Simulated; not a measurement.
# BiTeBr: the crystal squeezed far, part 2 of 3

Aim: compress BiTeBr step by step, far beyond the usual range, and follow pressure and electronic structure. The runs shown use PAW. Its runs: shape and atoms relaxed at the given volume (PAW); volume scaled by 1 (PAW); shape and atoms relaxed at 0.85 of the volume (PAW); volume scaled by 0.85 (PAW); shape and atoms relaxed at 0.6 of the volume (PAW); volume scaled by 0.6 (PAW); shape and atoms relaxed at 0.55 of the volume (PAW); volume scaled by 0.55 (PAW).

DFT PBEsol; a Materials Project cell.

### 8 Shape and atoms relaxed at 0.6 of the volume, PAW

Input file input.yaml:

```yaml
crystal:
  lattice:
    - [3.6348786272, 0.0, 0.0]
    - [-1.8174393136, 3.1478972308, 0.0]
    - [0.0, 0.0, 5.7418983117]
  atoms:
    - { symbol: Bi, position: [0.0, 0.0, 0.00614795] }
    - { symbol: Te, position: [0.3333333333, 0.6666666667, 0.26093199] }
    - { symbol: Br, position: [0.6666666667, 0.3333333333, 0.73292006] }
kpoints:
  mp_grid: { grid: [8, 8, 4] }
scf:
  occupations: { method: fermi_dirac, width: 0.03 }
hamiltonian:
  xc: pbesol
  pseudopotentials: { kind: paw }
output:
  forces: true
  stress: true
relax:
  f_tol: 0.01
  max_steps: 30
  cell: { stress_tol: 0.37, fix: [volume] }
```

The run is started by

```console
$ dft run input.yaml --threads 1 --pin off --max-ram 3072MiB --backend cpu --events-out ev --progress --plain --runs-dir out
```

The program printed, cut to the lines that bear on the results:

```text
[...]
Pseudopotentials: kind: paw
Pseudopotential: Bi, paw, valence charge 15, recommended cutoff 420 eV (normal)
Pseudopotential: Te, paw, valence charge 16, recommended cutoff 420 eV (normal)
Pseudopotential: Br, paw, valence charge 7, recommended cutoff 420 eV (normal)
Functional definition: PBEsol
[...]
Crystal: 3 atoms, lattice volume = 65.700 Å³
[...]
relax step   7: F+E_penalty+E_count = -21879.04373486 eV  Δ(F+E_penalty+E_count) = -1.371e-2 eV  max|allowed force component| = 1.431e-1 eV/Å  Δτ_max = 0.0549 Å  P = +19.459 GPa  Ω = 65.700 Å³  energy of the carried Pulay correction = +7.769e-18 eV  fix = [volume]  reactions: volume [...]
SCF iter   1: F=—  HF=-21879.044832 eV  |F-HF|=—  |Δ(HF+E_count)|=         —  Δρ=8.96e-4  dr2=3.32e-3  ethr=8.73e-6  ⟨swp⟩=2.2  Hψ=4634  notcnv=0
```

### 9 More of the same log: shape and atoms relaxed at 0.6 of the volume

The log, continued:

```text
preconditioner: auto → Kerker (q_TF=auto, 2.490 Å⁻¹)  [metal: Δε(μ)=0.019 eV  Ē_g=15.834 eV  σ=0.030 eV  W_gap=0.16  n_scr=22 (ndim 8)  ℏωp=24.2 eV  f_vac=0.000  D(μ)=2.15/eV (n_scr^D=22)]
SCF iter   2: F=—  HF=-21879.044488 eV  |F-HF|=—  |Δ(HF+E_count)|=   3.44e-4  Δρ=5.15e-4  dr2=1.30e-3  ethr=8.72e-6  ⟨swp⟩=1.0  Hψ=806  notcnv=0
SCF iter   3: F=—  HF=-21879.044253 eV  |F-HF|=—  |Δ(HF+E_count)|=   2.35e-4  Δρ=1.66e-4  dr2=8.69e-5  ethr=3.41e-6  ⟨swp⟩=1.9  Hψ=937  notcnv=0
SCF iter   4: F=—  HF=-21879.044288 eV  |F-HF|=—  |Δ(HF+E_count)|=   3.42e-5  Δρ=6.99e-5  dr2=1.09e-5  ethr=2.29e-7  ⟨swp⟩=2.0  Hψ=1043  notcnv=0
SCF iter   5: F=—  HF=-21879.044285 eV  |F-HF|=—  |Δ(HF+E_count)|=   2.77e-6  Δρ=1.88e-5  dr2=9.47e-7  ethr=2.87e-8  ⟨swp⟩=2.0  Hψ=1443  notcnv=0
SCF iter   6: F=-21879.044285 eV  HF=-21879.044285 eV  |F-HF|=3.47e-8  |Δ(HF+E_count)|=   2.11e-7  Δρ=6.20e-6  dr2=5.32e-8  ethr=7.89e-10  ⟨swp⟩=5.8  Hψ=3067  notcnv=0
SCF 8 converged in 6 iterations: F = -21879.044285 eV  dr2 = 5.32e-8
relax step   8: F+E_penalty+E_count = -21879.04428469 eV  Δ(F+E_penalty+E_count) = -5.498e-4 eV  max|allowed force component| = 1.010e-1 eV/Å  Δτ_max = 0.0094 Å  P = +19.802 GPa  Ω = 65.700 Å³  energy of the carried Pulay correction = +7.769e-18 eV  fix = [volume]  reactions: volume +19.802 GPa  (6 SCF iters, dr2 threshold 3.00e-7 eV, accepted)
iter 1 solved again at ethr=1.41e-6 eV; its pass at ethr=3.10e-3 eV (dr2=5.37e-4 eV) is discarded
SCF iter   1: F=—  HF=-21879.044863 eV  |F-HF|=—  |Δ(HF+E_count)|=         —  Δρ=3.58e-4  dr2=5.44e-4  ethr=1.41e-6  ⟨swp⟩=2.9  Hψ=4587  notcnv=0
preconditioner: auto → Kerker (q_TF=auto, 2.490 Å⁻¹)  [metal: Δε(μ)=0.043 eV  Ē_g=15.838 eV  σ=0.030 eV  W_gap=0.34  n_scr=22 (ndim 8)  ℏωp=24.2 eV  f_vac=0.000  D(μ)=1.99/eV (n_scr^D=10)]
SCF iter   2: F=—  HF=-21879.044807 eV  |F-HF|=—  |Δ(HF+E_count)|=   5.58e-5  Δρ=2.09e-4  dr2=2.14e-4  ethr=1.41e-6  ⟨swp⟩=1.0  Hψ=805  notcnv=0
SCF iter   3: F=—  HF=-21879.044804 eV  |F-HF|=—  |Δ(HF+E_count)|=   3.28e-6  Δρ=6.61e-5  dr2=1.29e-5  ethr=5.63e-7  ⟨swp⟩=1.9  Hψ=934  notcnv=0
SCF iter   4: F=—  HF=-21879.044801 eV  |F-HF|=—  |Δ(HF+E_count)|=   2.75e-6  Δρ=2.79e-5  dr2=1.76e-6  ethr=3.40e-8  ⟨swp⟩=2.0  Hψ=1033  notcnv=0
SCF iter   5: F=-21879.044801 eV  HF=-21879.044801 eV  |F-HF|=1.34e-7  |Δ(HF+E_count)|=   4.29e-7  Δρ=7.49e-6  dr2=1.68e-7  ethr=7.89e-10  ⟨swp⟩=5.9  Hψ=3320  notcnv=0
SCF 9 converged in 5 iterations: F = -21879.044801 eV  dr2 = 1.68e-7
relax step   9: F+E_penalty+E_count = -21879.04480084 eV  Δ(F+E_penalty+E_count) = -5.161e-4 eV  max|allowed force component| = 2.233e-3 eV/Å  Δτ_max = 0.0041 Å  P = +19.670 GPa  Ω = 65.700 Å³  energy of the carried Pulay correction = +7.769e-18 eV  fix = [volume]  reactions: volume +19.670 GPa  (5 SCF iters, dr2 threshold 3.00e-7 eV, accepted)
Basis set: ecut = 420 eV, 1295 PW (Γ), exchange–correlation on 48×48×96 points (8 copies of the dense FFT grid, shifted against one another)
Initial wavefunctions: pseudopotential atomic-orbital guess (no wavefunctions were taken with the density)
iter 1 solved again at ethr=8.30e-7 eV; its pass at ethr=3.10e-3 eV (dr2=3.15e-4 eV) is discarded
SCF iter   1: F=—  HF=-21879.095194 eV  |F-HF|=—  |Δ(HF+E_count)|=         —  Δρ=1.46e-3  dr2=1.66e-4  ethr=8.30e-7  ⟨swp⟩=3.2  Hψ=6526  notcnv=0
preconditioner: auto → Kerker (q_TF=auto, 2.490 Å⁻¹)  [metal: Δε(μ)=0.042 eV  Ē_g=15.834 eV  σ=0.030 eV  W_gap=0.34  n_scr=22 (ndim 8)  ℏωp=24.2 eV  f_vac=0.000  D(μ)=2.01/eV (n_scr^D=10)]
SCF iter   2: F=—  HF=-21879.095893 eV  |F-HF|=—  |Δ(HF+E_count)|=   6.98e-4  Δρ=7.51e-4  dr2=4.63e-5  ethr=4.36e-7  ⟨swp⟩=2.2  Hψ=1452  notcnv=0
SCF iter   3: F=—  HF=-21879.096152 eV  |F-HF|=—  |Δ(HF+E_count)|=   2.60e-4  Δρ=9.04e-5  dr2=1.72e-6  ethr=1.22e-7  ⟨swp⟩=2.7  Hψ=1534  notcnv=0
SCF iter   4: F=—  HF=-21879.096150 eV  |F-HF|=—  |Δ(HF+E_count)|=   2.02e-6  Δρ=9.77e-6  dr2=9.04e-8  ethr=4.52e-9  ⟨swp⟩=2.3  Hψ=1136  notcnv=0
SCF iter   5: F=—  HF=-21879.096150 eV  |F-HF|=—  |Δ(HF+E_count)|=   1.83e-8  Δρ=2.66e-6  dr2=7.78e-9  ethr=2.38e-10  ⟨swp⟩=2.1  Hψ=1022  notcnv=0
SCF iter   6: F=-21879.096150 eV  HF=-21879.096150 eV  |F-HF|=5.13e-10  |Δ(HF+E_count)|=  1.49e-10  Δρ=6.82e-7  dr2=7.95e-10  ethr=4.32e-12  ⟨swp⟩=5.7  Hψ=3308  notcnv=0
SCF 10 converged in 6 iterations: F = -21879.096150 eV  dr2 = 7.95e-10
relax step  10: F+E_penalty+E_count = -21879.09615033 eV  Δ(F+E_penalty+E_count) = -5.135e-2 eV  max|allowed force component| = 4.018e-3 eV/Å  Δτ_max = 0.0000 Å  P = +20.864 GPa  Ω = 65.700 Å³  fix = [volume]  reactions: volume +20.864 GPa  stress off target by 2.21e0 GPa on what of the cell is left free  SCF on the basis re-selected at this cell (its energy is not comparable with the rows above)  (6 SCF iters)
basis re-selected at this cell: Δ(F+E_penalty+E_count) = -5.135e-2 eV, ΔP = +1.194 GPa vs the last step (what re-selecting the basis moved, of the pressure what is left beyond the Pulay correction that the steps carried, after the strain that the cell walked since its last selection, with what the two solves' SCF thresholds leave and, on support functions, any second-order correction that the steps lacked; it is no measure of the basis error at this ecutwfc). The dense FFT grid was sized anew with the basis: this SCF ran on 24×24×48 points, the steps before it on 25×25×40, so part of this shift can come from that change (see relax.cell in the input reference). This SCF's stress stands 2.21e0 GPa from its target on what of the cell is left free (relax.cell.stress_tol is 3.70e-1 GPa) and its largest allowed force component is 4.02e-3 eV/Å (relax.f_tol is 1.00e-2 eV/Å): not within both, so this SCF does not close the relaxation
Basis set: ecut = 420 eV, 1321 PW (Γ), exchange–correlation on 48×48×96 points (8 copies of the dense FFT grid, shifted against one another)
iter 1 solved again at ethr=1.04e-4 eV; its pass at ethr=3.10e-3 eV (dr2=3.94e-2 eV) is discarded
SCF iter   1: F=—  HF=-21879.108075 eV  |F-HF|=—  |Δ(HF+E_count)|=         —  Δρ=3.81e-3  dr2=3.95e-2  ethr=1.04e-4  ⟨swp⟩=2.0  Hψ=5401  notcnv=0
preconditioner: auto → Kerker (q_TF=auto, 2.490 Å⁻¹)  [metal: Δε(μ)=0.015 eV  Ē_g=15.833 eV  σ=0.030 eV  W_gap=0.13  n_scr=22 (ndim 8)  ℏωp=24.2 eV  f_vac=0.000  D(μ)=2.26/eV (n_scr^D=22)]
SCF iter   2: F=—  HF=-21879.104175 eV  |F-HF|=—  |Δ(HF+E_count)|=   3.90e-3  Δρ=2.27e-3  dr2=1.76e-2  ethr=1.04e-4  ⟨swp⟩=1.9  Hψ=922  notcnv=0
SCF iter   3: F=—  HF=-21879.101414 eV  |F-HF|=—  |Δ(HF+E_count)|=   2.76e-3  Δρ=6.47e-4  dr2=7.34e-4  ethr=4.64e-5  ⟨swp⟩=2.1  Hψ=1081  notcnv=0
SCF iter   4: F=—  HF=-21879.101299 eV  |F-HF|=—  |Δ(HF+E_count)|=   1.14e-4  Δρ=1.89e-4  dr2=1.51e-4  ethr=1.93e-6  ⟨swp⟩=2.2  Hψ=1154  notcnv=0
SCF iter   5: F=—  HF=-21879.101280 eV  |F-HF|=—  |Δ(HF+E_count)|=   1.99e-5  Δρ=8.17e-5  dr2=6.54e-6  ethr=3.98e-7  ⟨swp⟩=1.9  Hψ=956  notcnv=0
SCF iter   6: F=—  HF=-21879.101278 eV  |F-HF|=—  |Δ(HF+E_count)|=   1.42e-6  Δρ=1.85e-5  dr2=3.44e-7  ethr=1.72e-8  ⟨swp⟩=2.1  Hψ=1159  notcnv=0
SCF iter   7: F=-21879.101278 eV  HF=-21879.101278 eV  |F-HF|=2.17e-8  |Δ(HF+E_count)|=   7.16e-8  Δρ=5.01e-6  dr2=3.08e-8  ethr=7.89e-10  ⟨swp⟩=5.0  Hψ=3197  notcnv=0
SCF 11 converged in 7 iterations: F = -21879.101278 eV  dr2 = 3.08e-8
relax step  11: F+E_penalty+E_count = -21879.10127800 eV  Δ(F+E_penalty+E_count) = -5.128e-3 eV  max|allowed force component| = 1.772e-1 eV/Å  Δτ_max = 0.0272 Å  P = +20.073 GPa  Ω = 65.700 Å³  energy of the carried Pulay correction = +1.050e-5 eV  fix = [volume]  reactions: volume +20.073 GPa  (7 SCF iters, dr2 threshold 3.00e-7 eV, accepted)
Basis set: ecut = 420 eV, 1333 PW (Γ), exchange–correlation on 48×48×96 points (8 copies of the dense FFT grid, shifted against one another)
iter 1 solved again at ethr=1.77e-5 eV; its pass at ethr=3.10e-3 eV (dr2=6.74e-3 eV) is discarded
SCF iter   1: F=—  HF=-21879.116458 eV  |F-HF|=—  |Δ(HF+E_count)|=         —  Δρ=1.74e-3  dr2=6.72e-3  ethr=1.77e-5  ⟨swp⟩=2.1  Hψ=5402  notcnv=0
preconditioner: auto → Kerker (q_TF=auto, 2.490 Å⁻¹)  [metal: Δε(μ)=0.024 eV  Ē_g=15.836 eV  σ=0.030 eV  W_gap=0.19  n_scr=22 (ndim 8)  ℏωp=24.2 eV  f_vac=0.000  D(μ)=2.30/eV (n_scr^D=22)]
SCF iter   2: F=—  HF=-21879.115705 eV  |F-HF|=—  |Δ(HF+E_count)|=   7.52e-4  Δρ=9.89e-4  dr2=2.71e-3  ethr=1.77e-5  ⟨swp⟩=1.0  Hψ=805  notcnv=0
SCF iter   3: F=—  HF=-21879.115243 eV  |F-HF|=—  |Δ(HF+E_count)|=   4.63e-4  Δρ=2.29e-4  dr2=1.48e-4  ethr=7.12e-6  ⟨swp⟩=2.0  Hψ=924  notcnv=0
SCF iter   4: F=—  HF=-21879.115204 eV  |F-HF|=—  |Δ(HF+E_count)|=   3.87e-5  Δρ=7.12e-5  dr2=1.57e-5  ethr=3.89e-7  ⟨swp⟩=2.1  Hψ=1031  notcnv=0
SCF iter   5: F=—  HF=-21879.115201 eV  |F-HF|=—  |Δ(HF+E_count)|=   3.28e-6  Δρ=2.82e-5  dr2=1.32e-6  ethr=4.12e-8  ⟨swp⟩=2.1  Hψ=1093  notcnv=0
SCF iter   6: F=-21879.115200 eV  HF=-21879.115200 eV  |F-HF|=2.51e-8  |Δ(HF+E_count)|=   2.79e-7  Δρ=7.36e-6  dr2=5.66e-8  ethr=7.89e-10  ⟨swp⟩=6.0  Hψ=3274  notcnv=0
SCF 12 converged in 6 iterations: F = -21879.115200 eV  dr2 = 5.66e-8
relax step  12: F+E_penalty+E_count = -21879.11520042 eV  Δ(F+E_penalty+E_count) = -1.392e-2 eV  max|allowed force component| = 1.543e-2 eV/Å  Δτ_max = 0.0149 Å  P = +20.188 GPa  Ω = 65.700 Å³  energy of the carried Pulay correction = +5.942e-6 eV  fix = [volume]  reactions: volume +20.188 GPa  (6 SCF iters, dr2 threshold 3.00e-7 eV, accepted)
iter 1 solved again at ethr=1.85e-8 eV; its pass at ethr=3.10e-3 eV (dr2=7.03e-6 eV) is discarded
SCF iter   1: F=—  HF=-21879.115225 eV  |F-HF|=—  |Δ(HF+E_count)|=         —  Δρ=4.49e-5  dr2=7.41e-6  ethr=1.85e-8  ⟨swp⟩=2.3  Hψ=4581  notcnv=0
preconditioner: auto → Kerker (q_TF=auto, 2.490 Å⁻¹)  [metal: Δε(μ)=0.054 eV  Ē_g=15.837 eV  σ=0.030 eV  W_gap=0.37  n_scr=22 (ndim 8)  ℏωp=24.2 eV  f_vac=0.000  D(μ)=2.47/eV (n_scr^D=24)]
SCF iter   2: F=—  HF=-21879.115221 eV  |F-HF|=—  |Δ(HF+E_count)|=   4.03e-6  Δρ=2.77e-5  dr2=3.03e-6  ethr=1.85e-8  ⟨swp⟩=1.4  Hψ=822  notcnv=0
SCF iter   3: F=—  HF=-21879.115221 eV  |F-HF|=—  |Δ(HF+E_count)|=   5.00e-7  Δρ=6.21e-6  dr2=7.66e-8  ethr=7.97e-9  ⟨swp⟩=2.0  Hψ=950  notcnv=0
SCF iter   4: F=-21879.115221 eV  HF=-21879.115221 eV  |F-HF|=5.74e-9  |Δ(HF+E_count)|=   2.21e-8  Δρ=2.54e-6  dr2=9.30e-9  ethr=3.91e-11  ⟨swp⟩=5.8  Hψ=3152  notcnv=0
SCF 13 converged in 4 iterations: F = -21879.115221 eV  dr2 = 9.30e-9
relax step  13: F+E_penalty+E_count = -21879.11522059 eV  Δ(F+E_penalty+E_count) = -2.017e-5 eV  max|allowed force component| = 4.909e-3 eV/Å  Δτ_max = 0.0007 Å  P = +20.170 GPa  Ω = 65.700 Å³  energy of the carried Pulay correction = +6.003e-6 eV  fix = [volume]  reactions: volume +20.170 GPa  (4 SCF iters, dr2 threshold 1.49e-8 eV, accepted)
Basis set: ecut = 420 eV, 1333 PW (Γ), exchange–correlation on 48×48×100 points (8 copies of the dense FFT grid, shifted against one another)
iter 1 solved again at ethr=1.33e-7 eV; its pass at ethr=3.10e-3 eV (dr2=5.07e-5 eV) is discarded
SCF iter   1: F=—  HF=-21879.115182 eV  |F-HF|=—  |Δ(HF+E_count)|=         —  Δρ=1.59e-4  dr2=4.21e-7  ethr=1.33e-7  ⟨swp⟩=5.1  Hψ=7346  notcnv=0
preconditioner: auto → Kerker (q_TF=auto, 2.490 Å⁻¹)  [metal: Δε(μ)=0.053 eV  Ē_g=15.837 eV  σ=0.030 eV  W_gap=0.37  n_scr=22 (ndim 8)  ℏωp=24.2 eV  f_vac=0.000  D(μ)=2.46/eV (n_scr^D=24)]
SCF iter   2: F=—  HF=-21879.115197 eV  |F-HF|=—  |Δ(HF+E_count)|=   1.47e-5  Δρ=8.06e-5  dr2=1.13e-7  ethr=1.11e-9  ⟨swp⟩=1.9  Hψ=1032  notcnv=0
SCF iter   3: F=-21879.115201 eV  HF=-21879.115201 eV  |F-HF|=5.35e-10  |Δ(HF+E_count)|=   4.80e-6  Δρ=9.77e-7  dr2=1.05e-9  ethr=4.32e-12  ⟨swp⟩=5.6  Hψ=4225  notcnv=0
SCF 14 converged in 3 iterations: F = -21879.115201 eV  dr2 = 1.05e-9
relax step  14: F+E_penalty+E_count = -21879.11520146 eV  Δ(F+E_penalty+E_count) = +1.914e-5 eV  max|allowed force component| = 4.905e-3 eV/Å  Δτ_max = 0.0000 Å  P = +20.169 GPa  Ω = 65.700 Å³  fix = [volume]  reactions: volume +20.169 GPa  stress off target by 3.20e-3 GPa on what of the cell is left free  SCF on the basis re-selected at this cell (its energy is not comparable with the rows above)  (3 SCF iters)
basis re-selected at this cell: Δ(F+E_penalty+E_count) = +1.914e-5 eV, ΔP = -0.001 GPa vs the last step (what re-selecting the basis moved, of the pressure what is left beyond the Pulay correction that the steps carried, after the strain that the cell walked since its last selection, with what the two solves' SCF thresholds leave and, on support functions, any second-order correction that the steps lacked; it is no measure of the basis error at this ecutwfc). The dense FFT grid was sized anew with the basis: this SCF ran on 24×24×50 points, the steps before it on 24×24×48, so part of this shift can come from that change (see relax.cell in the input reference). This SCF's stress stands 3.20e-3 GPa from its target on what of the cell is left free (relax.cell.stress_tol is 3.70e-1 GPa) and its largest allowed force component is 4.90e-3 eV/Å (relax.f_tol is 1.00e-2 eV/Å): within both
SCF converged after 3 iterations
Free energy (F): -21879.115201 eV
Harris-Foulkes:  -21879.115201 eV  (|F-HF|=5.35e-10)
Internal energy: -21879.108025 eV  (E = F + TS)
E sigma→0 (E₀):  -21879.111613 eV
Entropy (-TS):   -0.007177 eV (-2.392 meV/atom)
Fermi energy:    13.867711 eV
--- Per-component energies (eV) ---
  E_band       = -195.594122
  E_kinetic    = 628.290677
  E_local      = -2514.930242  (includes V_loc(G=0)·N_el)
  E_nonlocal   = 326.899757
  E_hartree    = 1201.389820
  E_xc         = -541.416041
  E_vxc        = -360.323290  (∫ρ·V_xc dr)
  E_paw        = -17296.801437  (= ΣΔE_a)
  E_vpaw       = -678.310139  (= ΣTr[D̂ρ^β])
  E_aug_tail   = -0.000631  (compensation charges beyond the density's cutoff)
  E_ewald      = -3683.096764
  E_core_change = 0.556838  (= ΣΔE_core)
  E_smearing   = -0.007177  (= −TS)
  E_closure    = 0.000000  (closes the sum)
  Σ components = -21879.115201   (vs F -21879.115201, Δ=0.00e0)
--- Forces (eV/Å), atoms counted from 1 ---
  atom   1  Bi     0.00000000    -0.00000000    -0.00058793
  atom   2  Te    -0.00000000     0.00000000     0.00489654
  atom   3  Br     0.00000000    -0.00000000    -0.00433387
  max |Σ_I F_I| component: 2.53e-5 eV/Å
--- Stress (GPa, compression-positive) ---
       20.170779      -0.000000       0.000000
       -0.000000      20.170779      -0.000000
       -0.000000      -0.000000      20.165981
  P = ⅓ Tr σ = 20.1692 GPa (201.692 kbar)
--- Relaxed structure (12 steps of the walk, 12 accepted, 2 SCFs on fresh bases) ---
  F+E_penalty+E_count = -21879.11520146 eV   max|allowed force component| = 4.905e-3 eV/Å   (the final SCF, on the basis selected at the relaxed cell)
  cell:  # Å, volume = 65.7001 Å³
    - [3.2122723694121857, -6.014328775556496e-32, 3.7011254003424594e-33]
    - [-1.6061361847060929, 2.7819094757857843, -2.2512212775822822e-33]
    - [5.846546162143034e-33, -7.308182702678793e-34, 7.352086370417476]
  atoms:
    - { symbol: Bi, position: [-1.4230571563733495e-33, 1.563526572853413e-34, -0.012381008687033212] }
    - { symbol: Te, position: [0.3333333333333333, 0.6666666666666666, 0.3394206235132223] }
    - { symbol: Br, position: [0.6666666666666666, 0.3333333333333333, 0.672960385173811] }
```

It took 60 s on 1 thread of Arm Neoverse V2, shared host; peak memory 0.39 GiB.

Step by step:

```tsv
step	energy from step 1 (eV/cell)	largest force component (eV/Å)	pressure (GPa)	volume (Å³)
1	0.0000	8.2773	60.62	65.70
2	-1.7270	3.3071	45.87	65.70
3	-2.3960	0.7799	34.22	65.70
4	-2.4833	0.5913	30.46	65.70
5	-2.5640	0.7885	26.55	65.70
6	-2.6475	0.5663	23.02	65.70
7	-2.6612	0.1431	19.46	65.70
8	-2.6617	0.1010	19.80	65.70
9	-2.6622	0.0022	19.67	65.70
10	-2.7136	0.0040	20.86	65.70
11	-2.7187	0.1772	20.07	65.70
12	-2.7326	0.0154	20.19	65.70
13	-2.7327	0.0049	20.17	65.70
14	-2.7326	0.0049	20.17	65.70
```

Step 1 is the start. Steps 10, 14 repeat the geometry before on a plane-wave basis chosen anew for that cell, so the energy can jump there without any move; the table keeps such jumps.

| input's cell | before | after | change |
| --- | --- | --- | --- |
| a (Å) | 3.635 | 3.212 | -11.6 % |
| b (Å) | 3.635 | 3.212 | -11.6 % |
| c (Å) | 5.742 | 7.352 | +28.0 % |
| volume (Å³/atom) | 21.90 | 21.90 | -0.0 % |

The atom that moved most is Te2, by 0.58 Å, apart from the change of the cell.

### 10 Volume scaled by 0.6, PAW

Input file input.yaml:

```yaml
crystal:
  lattice:
    - [3.2122723694, 0.0, 0.0]
    - [-1.6061361847, 2.7819094758, 0.0]
    - [0.0, 0.0, 7.3520863704]
  atoms:
    - { symbol: Bi, position: [0.0, 0.0, -0.0123810087] }
    - { symbol: Te, position: [0.3333333333, 0.6666666667, 0.3394206235] }
    - { symbol: Br, position: [0.6666666667, 0.3333333333, 0.6729603852] }
kpoints:
  mp_grid: { grid: [8, 8, 4] }
  band_path:
    path:
      - [0.0, 0.0, 0.0]
      - [0.5, 0.0, 0.0]
      - [0.3333333333, 0.3333333333, 0.0]
      - [0.0, 0.0, 0.0]
      - [0.0, 0.0, 0.5]
      - [0.5, 0.0, 0.5]
      - [0.3333333333, 0.3333333333, 0.5]
      - [0.0, 0.0, 0.5]
      - [0.5, 0.0, 0.5]
    npoints: 6
scf:
  occupations: { method: fermi_dirac, width: 0.03 }
hamiltonian:
  xc: pbesol
  pseudopotentials: { kind: paw }
output:
  forces: true
  stress: true
  eigenvalues: true
  populations: true
```

The run is started by

```console
$ dft run input.yaml --threads 1 --pin off --max-ram 3072MiB --backend cpu --events-out ev --progress --plain --runs-dir out
```

The program printed, cut to the lines that bear on the results:

```text
[...]
Pseudopotentials: kind: paw
Pseudopotential: Bi, paw, valence charge 15, recommended cutoff 420 eV (normal)
Pseudopotential: Te, paw, valence charge 16, recommended cutoff 420 eV (normal)
Pseudopotential: Br, paw, valence charge 7, recommended cutoff 420 eV (normal)
Functional definition: PBEsol
[...]
Crystal: 3 atoms, lattice volume = 65.700 Å³
[...]
--- Stress (GPa, compression-positive) ---
       20.170781       0.000000       0.000000
        0.000000      20.170781      -0.000000
        0.000000      -0.000000      20.166209
  P = ⅓ Tr σ = 20.1693 GPa (201.693 kbar)
--- Band table (eV; the first three rows and the last of 35) ---
[... band rows left out ...]
[...]
--- Löwdin populations: 3 sites ---
  site symbol       q [e]
     0     Bi     14.7015
     1     Te     15.8597
     2     Br      7.1891
  spilling = 0.006571 (of n_electrons = 38.000000)
```

Wall time 9 s (1 thread of Arm Neoverse V2, shared host); peak memory 0.36 GiB.

Result: pressure 20.17 GPa; no gap; largest force 0.005 eV/Å.

### 11 Shape and atoms relaxed at 0.55 of the volume, PAW

Input file input.yaml:

```yaml
crystal:
  lattice:
    - [3.5309675542, 0.0, 0.0]
    - [-1.7654837771, 3.0579076019, 0.0]
    - [0.0, 0.0, 5.5777534046]
  atoms:
    - { symbol: Bi, position: [0.0, 0.0, 0.00614795] }
    - { symbol: Te, position: [0.3333333333, 0.6666666667, 0.26093199] }
    - { symbol: Br, position: [0.6666666667, 0.3333333333, 0.73292006] }
kpoints:
  mp_grid: { grid: [8, 8, 4] }
scf:
  occupations: { method: fermi_dirac, width: 0.03 }
hamiltonian:
  xc: pbesol
  pseudopotentials: { kind: paw }
output:
  forces: true
  stress: true
relax:
  f_tol: 0.01
  max_steps: 30
  cell: { stress_tol: 0.45, fix: [volume] }
```

The run is started by

```console
$ dft run input.yaml --threads 1 --pin off --max-ram 3072MiB --backend cpu --events-out ev --progress --plain --runs-dir out
```

The program printed, cut to the lines that bear on the results:

```text
[...]
Pseudopotentials: kind: paw
Pseudopotential: Bi, paw, valence charge 15, recommended cutoff 420 eV (normal)
Pseudopotential: Te, paw, valence charge 16, recommended cutoff 420 eV (normal)
Pseudopotential: Br, paw, valence charge 7, recommended cutoff 420 eV (normal)
Functional definition: PBEsol
[...]
Crystal: 3 atoms, lattice volume = 60.225 Å³
[...]
relax step   8: F+E_penalty+E_count = -21878.08880838 eV  Δ(F+E_penalty+E_count) = -6.714e-2 eV  max|allowed force component| = 7.533e-1 eV/Å  Δτ_max = 0.0186 Å  P = +33.610 GPa  Ω = 60.225 Å³  energy of the carried Pulay correction = -1.752e-17 eV  fix = [volume]  reactions: volume [...]
```

(Continued in part 3 of 3.)
